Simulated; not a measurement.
# BH₃Br (doublet): the correlation ladder at distance Br1–H2 along a hydrogen transfer = 1.518 Å, cc-pVDZ

How much of the correlation energy of BH₃Br (doublet) does each wave-function method recover here?

Program: an electronic-structure code, Gaussian basis. Level of theory: cc-pVDZ, core rule «outside noble gas», up to 15 orbitals frozen. These are calculated values, not measurements.

Plan: UHF; CCSD(T) on ROHF; CCSD(T) on UHF; BCCD(T) on ROHF; CISD; CCSDT(Q) on ROHF; CCSDT(Q) on UHF; CASSCF and MRCISD+Q, 3 electrons in 3 orbitals; CASSCF and NEVPT2, 3 electrons in 3 orbitals.

16 further runs of the same task are left out: 9 for a known fault of the program, 1 for a mislabelled method, 6 that didn't finish.

### Step 1. The geometry

The geometry derives from fragments relaxed apart (PBE0/def2-TZVP) and kept rigid, so it is no stationary point. A hydrogen atom is moved between rigid fragments. No spin-orbit coupling is included. The filled d shell of Br may be among the frozen orbitals whatever the setting's name suggests; the logs give the count.

5 atoms, charge 0, spin multiplicity 2.

Atoms are counted from 1 here; the program's logs count them from 0.

Bond lengths: Br1–H2 1.518 Å, H2–B3 1.412 Å, B3–H4 1.191 Å, B3–H5 1.191 Å. Angles: Br1–H2–B3 180.0°, H2–B3–H4 115.3°, H2–B3–H5 115.3°, H4–B3–H5 129.4°.

Geometry (Å):

```xyz
5

Br   -0.4282    0.0000    0.0000
H     1.0898    0.0000    0.0000
B     2.5018    0.0000    0.0000
H     3.0109    0.0000    1.0770
H     3.0109    0.0000   -1.0770
```

In the tables R marks a restricted open-shell determinant and U an unrestricted one; 'pair' is the active space of 3 electrons in 3 orbitals; energies count from the table's Hartree-Fock row.

### Step 2. UHF

in.yaml reads:

```yaml
crystal:
  periodic: [false, false, false]
  atoms:
    - {symbol: Br, position_ang: [-0.428201, 0.000000, 0.000000]}
    - {symbol: H, position_ang: [1.089799, 0.000000, 0.000000]}
    - {symbol: B, position_ang: [2.501799, 0.000000, 0.000000]}
    - {symbol: H, position_ang: [3.010872, 0.000000, 1.077008]}
    - {symbol: H, position_ang: [3.010872, 0.000000, -1.077008]}
basis:
  gaussian: {orbitals: cc-pVDZ}
magnetization: {spin_polarized: true, initial_magnetization: 1}
hamiltonian: {xc: hf}
output: {orbitals: {seedname: orbitals}}
```

The run is started by

```sh
dft run in.yaml --threads 1 --pin off --events-out ev --progress --plain --max-ram 2393MiB
```

Standard output:

```text
Functional definition: HF
  name "HF"
  cite "Fock, Z. Phys. 61, 126 (1930) doi:10.1007/BF01340294"
  parent pbe
  exchange = exact_x
  correlation = 0
576 factors; integrals over basis functions are off by at most 1.2e-3 eV
mean field evaluation 1: about -70713.5517 eV, gradient 1.0e1 eV
mean field evaluation 2: about -70713.5644 eV, gradient 1.0e1 eV
mean field evaluation 4: about -70714.6357 eV, gradient 1.6e0 eV
mean field evaluation 8: about -70714.6762 eV, gradient 2.2e-1 eV
mean field -70714.67741094 eV, -2598.7164627221 hartree, gradient 1.8e-5 eV, S^2 0.773362; 0 other end points of the search recorded, 0 dependent functions left out
reference -70714.67741094 eV, -2598.7164627221 hartree; 22, 21 occupied and 34, 35 virtual orbitals, 576 factors
Total energy: -70714.67741094 eV, -2598.7164627221 hartree
```

Run time: 0.72 s. Hardware: 1 thread of Intel Xeon 6975P-C, shared host.

From the report: ⟨S²⟩ of the determinant 0.773 (pure doublet: 0.75).

### Step 3. CCSD(T) on ROHF

Edit in.yaml of step 2 so:

```diff
@@ -10,4 +10,4 @@
   gaussian: {orbitals: cc-pVDZ}
-magnetization: {spin_polarized: true, initial_magnetization: 1}
-hamiltonian: {xc: hf}
-output: {orbitals: {seedname: orbitals}}
+magnetization: {spin_polarized: false, initial_magnetization: 1}
+correlation: {method: ccsd_t, electrons: outside_noble_gas}
+output: {forces: true}
```

Same command.

Standard output:

```text
Functional definition: HF
  name "HF"
  cite "Fock, Z. Phys. 61, 126 (1930) doi:10.1007/BF01340294"
  parent pbe
  exchange = exact_x
  correlation = 0
576 factors; integrals over basis functions are off by at most 1.2e-3 eV
mean field evaluation 1: about -70713.5072 eV, gradient 1.3e1 eV
mean field evaluation 2: about -70713.5197 eV, gradient 1.3e1 eV
mean field evaluation 4: about -70714.4671 eV, gradient 1.6e0 eV
mean field evaluation 8: about -70714.4821 eV, gradient 2.3e-4 eV
mean field evaluation 16: about -70714.4817 eV, gradient 2.6e-1 eV
mean field evaluation 32: about -70712.5476 eV, gradient 2.9e-4 eV
mean field -70714.48214409 eV, -2598.7092867977 hartree, gradient 1.5e-6 eV, S^2 0.750000; 2 other end points of the search recorded, 0 dependent functions left out
mean field evaluation 64: about -70714.5064 eV, gradient 3.8e0 eV
determinant -70714.48214409 eV, -2598.7092867977 hartree, with singles and doubles -70721.14757719 eV, -2598.9542369463 hartree
determinant -70712.54759825 eV, -2598.6381935493 hartree, with singles and doubles -70719.40491260 eV, -2598.8901952037 hartree
determinant -70711.69282938 eV, -2598.6067813730 hartree, with singles and doubles -70718.31329077 eV, -2598.8500788415 hartree
15 core orbitals not correlated: weight in the atoms' cores, before any rotation towards them, 1.000 or more for the frozen orbitals, at most 0.000 for the correlated occupied ones
reference -70714.48214409 eV, -2598.7092867977 hartree; 7, 6 occupied and 34, 35 virtual orbitals, 576 factors
second order -5.67536675 eV of doubles, -0.10445687 eV of singles
cycle   1  -6.66538046 eV  change    5.3e-5 eV  update   4.7e-4
cycle   2  -6.66537597 eV  change    4.5e-6 eV  update   2.7e-4
cycle   3  -6.66530957 eV  change    6.6e-5 eV  update   1.5e-4
cycle   4  -6.66532304 eV  change   -1.3e-5 eV  update   4.0e-5
cycle   5  -6.66536802 eV  change   -4.5e-5 eV  update   1.3e-5
cycle   6  -6.66538020 eV  change   -1.2e-5 eV  update   4.0e-6
cycle   7  -6.66537926 eV  change    9.4e-7 eV  update   1.6e-6
cycle   8  -6.66537675 eV  change    2.5e-6 eV  update   7.4e-7
perturbative correction -0.12516248 eV, -0.0045996365 hartree
the calculation of the forces begins
Total energy: -70721.27268332 eV, -2598.9588345116 hartree
Atom 0 at    -0.428201     0.000000     0.000000 Å, force    -2.492020    -0.000000    -0.000000 eV/Å
Atom 1 at     1.089799     0.000000     0.000000 Å, force     2.154846    -0.000000     0.000000 eV/Å
Atom 2 at     2.501799     0.000000     0.000000 Å, force    -0.015825    -0.000000     0.000000 eV/Å
Atom 3 at     3.010872     0.000000     1.077008 Å, force     0.176500    -0.000000     0.249409 eV/Å
Atom 4 at     3.010872     0.000000    -1.077008 Å, force     0.176500    -0.000000    -0.249409 eV/Å
Dipole moment:     0.486490     0.000000     0.000000 e Å
```

Run time: 5.5 s. Hardware: 1 thread of Intel Xeon 6975P-C, shared host.

From the report: correlation -6.7905 eV; T1 0.017; largest double amplitude 0.04.

### Step 4. CCSD(T) on UHF

Edit in.yaml of step 3 so:

```diff
@@ -10,3 +10,3 @@
   gaussian: {orbitals: cc-pVDZ}
-magnetization: {spin_polarized: false, initial_magnetization: 1}
+magnetization: {spin_polarized: true, initial_magnetization: 1}
 correlation: {method: ccsd_t, electrons: outside_noble_gas}
```

Launched as before.

Standard output:

```text
Functional definition: HF
  name "HF"
  cite "Fock, Z. Phys. 61, 126 (1930) doi:10.1007/BF01340294"
  parent pbe
  exchange = exact_x
  correlation = 0
576 factors; integrals over basis functions are off by at most 1.2e-3 eV
mean field evaluation 1: about -70713.5517 eV, gradient 1.0e1 eV
mean field evaluation 2: about -70713.5644 eV, gradient 1.0e1 eV
mean field evaluation 4: about -70714.6357 eV, gradient 1.6e0 eV
mean field evaluation 8: about -70714.6762 eV, gradient 2.2e-1 eV
mean field evaluation 16: about -70713.5518 eV, gradient 1.0e1 eV
mean field evaluation 32: about -70712.6658 eV, gradient 2.3e-1 eV
mean field evaluation 64: about -70711.7539 eV, gradient 8.9e-2 eV
mean field -70714.67741094 eV, -2598.7164627221 hartree, gradient 2.3e-6 eV, S^2 0.773362; 2 other end points of the search recorded, 0 dependent functions left out
determinant -70714.67741094 eV, -2598.7164627221 hartree, with singles and doubles -70721.15360994 eV, -2598.9544586457 hartree
determinant -70712.66221552 eV, -2598.6424056566 hartree, with singles and doubles -70719.40641173 eV, -2598.8902502958 hartree
determinant -70711.79370395 eV, -2598.6104884451 hartree, with singles and doubles -70718.31761722 eV, -2598.8502378355 hartree
15 core orbitals not correlated: weight in the atoms' cores, before any rotation towards them, 1.000 or more for the frozen orbitals, at most 0.000 for the correlated occupied ones
reference -70714.67741094 eV, -2598.7164627221 hartree; 7, 6 occupied and 34, 35 virtual orbitals, 576 factors
second order -5.52764036 eV of doubles, -0.00000000 eV of singles
cycle   1  -6.47626609 eV  change   -6.7e-5 eV  update   5.1e-4
cycle   2  -6.47631598 eV  change   -5.0e-5 eV  update   3.1e-4
cycle   3  -6.47628016 eV  change    3.6e-5 eV  update   1.7e-4
cycle   4  -6.47628214 eV  change   -2.0e-6 eV  update   3.9e-5
cycle   5  -6.47631672 eV  change   -3.5e-5 eV  update   1.3e-5
cycle   6  -6.47633076 eV  change   -1.4e-5 eV  update   4.1e-6
cycle   7  -6.47633063 eV  change    1.3e-7 eV  update   1.6e-6
cycle   8  -6.47632798 eV  change    2.6e-6 eV  update   6.8e-7
perturbative correction -0.11891977 eV, -0.0043702210 hartree
the calculation of the forces begins
Total energy: -70721.27265869 eV, -2598.9588336066 hartree
Atom 0 at    -0.428201     0.000000     0.000000 Å, force    -2.492172     0.000000     0.000000 eV/Å
Atom 1 at     1.089799     0.000000     0.000000 Å, force     2.156456    -0.000000    -0.000000 eV/Å
Atom 2 at     2.501799     0.000000     0.000000 Å, force    -0.016621     0.000000     0.000000 eV/Å
Atom 3 at     3.010872     0.000000     1.077008 Å, force     0.176168     0.000000     0.248870 eV/Å
Atom 4 at     3.010872     0.000000    -1.077008 Å, force     0.176168    -0.000000    -0.248870 eV/Å
Dipole moment:     0.486744     0.000000     0.000000 e Å
```

Wall time 4.8 s (1 thread of Intel Xeon 6975P-C, shared host).

From the report: ⟨S²⟩ of the determinant 0.773 (pure doublet: 0.75); correlation -6.5952 eV; T1 0.012; largest double amplitude 0.04.

### Step 5. BCCD(T) on ROHF

Edit in.yaml of step 4 so:

```diff
@@ -10,4 +10,3 @@
   gaussian: {orbitals: cc-pVDZ}
-magnetization: {spin_polarized: true, initial_magnetization: 1}
-correlation: {method: ccsd_t, electrons: outside_noble_gas}
-output: {forces: true}
+magnetization: {spin_polarized: false, initial_magnetization: 1}
+correlation: {method: bccd_t, electrons: outside_noble_gas}
```

Same command.

Standard output:

```text
Functional definition: HF
  name "HF"
  cite "Fock, Z. Phys. 61, 126 (1930) doi:10.1007/BF01340294"
  parent pbe
  exchange = exact_x
  correlation = 0
576 factors; integrals over basis functions are off by at most 1.2e-3 eV
mean field evaluation 1: about -70713.5072 eV, gradient 1.3e1 eV
mean field evaluation 2: about -70713.5197 eV, gradient 1.3e1 eV
mean field evaluation 4: about -70714.4671 eV, gradient 1.6e0 eV
mean field evaluation 8: about -70714.4821 eV, gradient 2.3e-4 eV
mean field evaluation 16: about -70714.4817 eV, gradient 2.6e-1 eV
mean field evaluation 32: about -70712.5476 eV, gradient 2.9e-4 eV
mean field -70714.48214409 eV, -2598.7092867977 hartree, gradient 1.5e-6 eV, S^2 0.750000; 2 other end points of the search recorded, 0 dependent functions left out
mean field evaluation 64: about -70714.5064 eV, gradient 3.8e0 eV
determinant -70714.48214409 eV, -2598.7092867977 hartree, with singles and doubles -70721.14757719 eV, -2598.9542369463 hartree
determinant -70712.54759825 eV, -2598.6381935493 hartree, with singles and doubles -70719.40491260 eV, -2598.8901952037 hartree
determinant -70711.69282938 eV, -2598.6067813730 hartree, with singles and doubles -70718.31329077 eV, -2598.8500788415 hartree
15 core orbitals not correlated: weight in the atoms' cores, before any rotation towards them, 1.000 or more for the frozen orbitals, at most 0.000 for the correlated occupied ones
reference -70714.48214409 eV, -2598.7092867977 hartree; 7, 6 occupied and 34, 35 virtual orbitals, 576 factors
second order -5.67536675 eV of doubles, -0.10445687 eV of singles
cycle   1  -6.66801102 eV  change   -2.6e-3 eV  update   5.3e-3
cycle   2  -6.66611037 eV  change    1.9e-3 eV  update   1.6e-3
cycle   3  -6.66523049 eV  change    8.8e-4 eV  update   8.3e-4
cycle   4  -6.66502608 eV  change    2.0e-4 eV  update   2.7e-4
cycle   5  -6.66509626 eV  change   -7.0e-5 eV  update   1.2e-4
cycle   6  -6.66512796 eV  change   -3.2e-5 eV  update   4.9e-5
cycle   7  -6.66512867 eV  change   -7.1e-7 eV  update   2.1e-5
cycle   8  -6.66513085 eV  change   -2.2e-6 eV  update   7.0e-6
perturbative correction -0.12489809 eV, -0.0045899200 hartree
Total energy: -70721.27217303 eV, -2598.9588157588 hartree
```

Wall time 2.8 s (1 thread of Intel Xeon 6975P-C, shared host).

From the report: correlation -6.7900 eV; largest double amplitude 0.04.

### Step 6. CISD

Edit in.yaml of step 5 so:

```diff
@@ -11,2 +11,2 @@
 magnetization: {spin_polarized: false, initial_magnetization: 1}
-correlation: {method: bccd_t, electrons: outside_noble_gas}
+correlation: {active_space: {ras: {orbitals: [6, 1, 34], electrons: 13, max_holes: 2, max_particles: 2}, fixed_orbitals: true}}
```

Same command.

Standard output:

```text
Functional definition: HF
  name "HF"
  cite "Fock, Z. Phys. 61, 126 (1930) doi:10.1007/BF01340294"
  parent pbe
  exchange = exact_x
  correlation = 0
576 factors; integrals over basis functions are off by at most 1.2e-3 eV
mean field evaluation 1: about -70713.5072 eV, gradient 1.3e1 eV
mean field evaluation 2: about -70713.5197 eV, gradient 1.3e1 eV
mean field evaluation 4: about -70714.4671 eV, gradient 1.6e0 eV
mean field evaluation 8: about -70714.4821 eV, gradient 2.3e-4 eV
mean field -70714.48214409 eV, -2598.7092867977 hartree, gradient 1.5e-6 eV, S^2 0.750000; 0 other end points of the search recorded, 0 dependent functions left out
reference -70714.48214409 eV, -2598.7092867977 hartree; 22, 21 occupied and 34, 35 virtual orbitals, 576 factors
state -70720.63300850 eV, -2598.9353268955 hartree
Total energy: -70720.63300850 eV, -2598.9353268955 hartree
```

Wall time 2.5 s (1 thread of Intel Xeon 6975P-C, shared host).

From the report: 29,323 determinants.

(Part 1 of 2 ends here.)
